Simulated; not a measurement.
# LiAl2O3: a trial structure relaxed

Where does this trial cell of LiAl2O3 go when cell and atoms are let free?

Program: an electronic-structure code. Level of theory: DFT PBE, scalar-relativistic, plane waves, PAW. These are calculated values, not measurements.

## Step 1: The system as given

Symmetry: P-3m1, No. 164, trigonal system. Conventional cell: a = 2.961 Å, b = 2.961 Å, c = 6.636 Å, α = 90.00°, β = 90.00°, γ = 120.00°. Li (site symmetry -3m) has 6 O at 2.03 Å as nearest neighbours. Al (site symmetry 3m) is surrounded by 6 O at 1.97 to 2.11 Å. O (site symmetry -3m) is surrounded by 6 Al at 2.11 Å. O (site symmetry 3m) has 3 Al at 1.97 Å and 3 Li at 2.03 Å as nearest neighbours.

Coordinates:

```
Li Al O
1.0
     2.96132    0.00000    0.00000
    -1.48066    2.56458    0.00000
     0.00000    0.00000    6.63555
Li Al O
1 2 3
Cartesian
  0.0000 0.0000 3.3178
  1.4807 0.8549 1.2295
  0.0000 1.7097 5.4060
  0.0000 0.0000 0.0000
  0.0000 1.7097 2.2178
  1.4807 0.8549 4.4178
```

The cell is invented: Li between sheets of the Ni2O3 type, stage 1 (P-3m1, No. 164). The dimensions are guesses.

## Step 2: Probe: one point on a coarse mesh

input.yaml

```yaml
crystal:
  lattice:
    - [2.96131882, 0.0, 0.0]
    - [-1.48065941, 2.56457733, 0.0]
    - [0.0, 0.0, 6.63555264]
  atoms:
    - { symbol: Li, position: [0.0, 0.0, 0.5] }
    - { symbol: Al, position: [0.66666667, 0.33333333, 0.18529452] }
    - { symbol: Al, position: [0.33333333, 0.66666667, 0.81470548] }
    - { symbol: O, position: [0.0, 0.0, 0.0] }
    - { symbol: O, position: [0.33333333, 0.66666667, 0.33422632] }
    - { symbol: O, position: [0.66666667, 0.33333333, 0.66577368] }
basis:
  ecutwfc: 420
kpoints:
  mp_grid: { grid: [6, 6, 4] }
hamiltonian:
  xc: pbe
scf:
  occupations: { method: gaussian, width: 0.1 }
  lower_state_search: "off"
output:
  forces: true
  stress: true
  eigenvalues: true
```

The run is started by

```console
dft run input.yaml --threads 1 --pin off --max-ram 2048MiB --backend cpu --events-out ev --progress --plain --runs-dir out
```

Standard output (excerpt; [...] marks lines left out):

```text
Warning: RAYON_NUM_THREADS=1 ignored (pool sized by the plan → 1); use --threads N
[...]
Pseudopotentials: kind: paw
Pseudopotential: Li, paw, valence charge 3, recommended cutoff 420 eV (normal), Li.paw
Pseudopotential: Al, paw, valence charge 3, recommended cutoff 420 eV (normal), Al.paw
Pseudopotential: O, paw, valence charge 6, recommended cutoff 420 eV (normal), O.paw
Functional definition: PBE
[...]
Crystal: 6 atoms, lattice volume = 50.394 Å³
Basis set: ecut = 420 eV, 935 PW (Γ), exchange–correlation on 40×40×90 points (8 copies of the dense FFT grid, shifted against one another)
Bands: 20, of which v1, the nominal top of the filled ones, is band 14 counted from 1 (13 counted from 0)
Symmetry: 12 space group operations
[...]
  atom   1  Li     0.00000000    -0.00000000     0.00000000
  atom   2  Al     0.00000000     0.00000000     0.05865731
  atom   3  Al     0.00000000    -0.00000000    -0.05865731
  atom   4  O      0.00000000    -0.00000000     0.00000000
  atom   5  O     -0.00000000    -0.00000000    -1.14940310
  atom   6  O      0.00000000     0.00000000     1.14940310
[...]
--- Stress (GPa, compression-positive) ---
        9.931613       0.000000       0.000000
       -0.000000       9.931613       0.000000
        0.000000      -0.000000      20.293282
  P = ⅓ Tr σ = 13.3855 GPa (133.855 kbar)
--- Band table (eV; the first three rows and the last of 24) ---
  k-point 0: bands = ["-35.1108", "-11.3544", "-9.8896", "-9.6572", "2.0424", "3.7351", "5.6177", "5.6177", "6.0855", "6.0855", "6.4875", "6.4875", "7.3015", "10.8355", "13.5602", "13.8259", "19.0814", "20.1328", "20.1328", "20.8599"]
[...]
```

Wall time 1.8 s (1 thread of Arm Neoverse V1, shared host); peak memory 0.29 GiB.

The probe gives pressure 13.4 GPa, largest force 1.15 eV/Å, gap on this mesh none (metal). A guess like this is first relaxed loosely on the coarse mesh.

## Step 3: Spin check on a coarse mesh

Edit input.yaml of step 2 so:

```diff
@@ -9,5 +9,5 @@
     - { symbol: Al, position: [0.33333333, 0.66666667, 0.81470548] }
-    - { symbol: O, position: [0.0, 0.0, 0.0] }
-    - { symbol: O, position: [0.33333333, 0.66666667, 0.33422632] }
-    - { symbol: O, position: [0.66666667, 0.33333333, 0.66577368] }
+    - { symbol: O, position: [0.0, 0.0, 0.0], spin: 1.0 }
+    - { symbol: O, position: [0.33333333, 0.66666667, 0.33422632], spin: 1.0 }
+    - { symbol: O, position: [0.66666667, 0.33333333, 0.66577368], spin: 1.0 }
 basis:
@@ -25 +25,4 @@
   eigenvalues: true
+  populations: true
+magnetization:
+  spin_polarized: true
```

The run is started by

```console
dft run input.yaml --threads 1 --pin off --max-ram 2048MiB --backend cpu --events-out ev --progress --plain --runs-dir out
```

Standard output (excerpt; [...] marks lines left out):

```text
[...]
SCF converged after 19 iterations
Magnetization: 0.0000 μB (13.5000 up, 13.5000 down)
Absolute magnetization: 0.0000 μB (∫|ρ↑−ρ↓|, with the PAW one-centre terms)
Spin contamination: 0.0000 ħ² per cell (⟨S²⟩ above its minimum at these occupations)
[...]
--- Löwdin populations: 6 sites ---
  site symbol       q [e]    m [muB]
     0     Li      2.2115     0.0000
     1     Al      2.0177     0.0000
     2     Al      2.0177     0.0000
     3      O      6.7514     0.0000
     4      O      6.8779     0.0000
     5      O      6.8779     0.0000
  spilling = 0.009105 (of n_electrons = 27.000000)
```

It took 7.6 s on 1 thread of Arm Neoverse V1, shared host; peak memory 0.31 GiB.

Site by site:

| atom | Löwdin electrons |
| --- | --- |
| Li1 | 2.21 |
| Al2 | 2.02 |
| Al3 | 2.02 |
| O4 | 6.75 |
| O5 | 6.88 |
| O6 | 6.88 |

The Löwdin counts miss 0.25 of the 27 electrons, which the atomic orbitals do not span, so they are no charges.

The same cell is solved with trial moments on O. The largest site moment that stays is 0.00 μB and the cell's total 0.00 μB. The workflow keeps spin only above 0.25 μB on a site, so the next run goes without spin.

(Continued in part 2 of 4.)
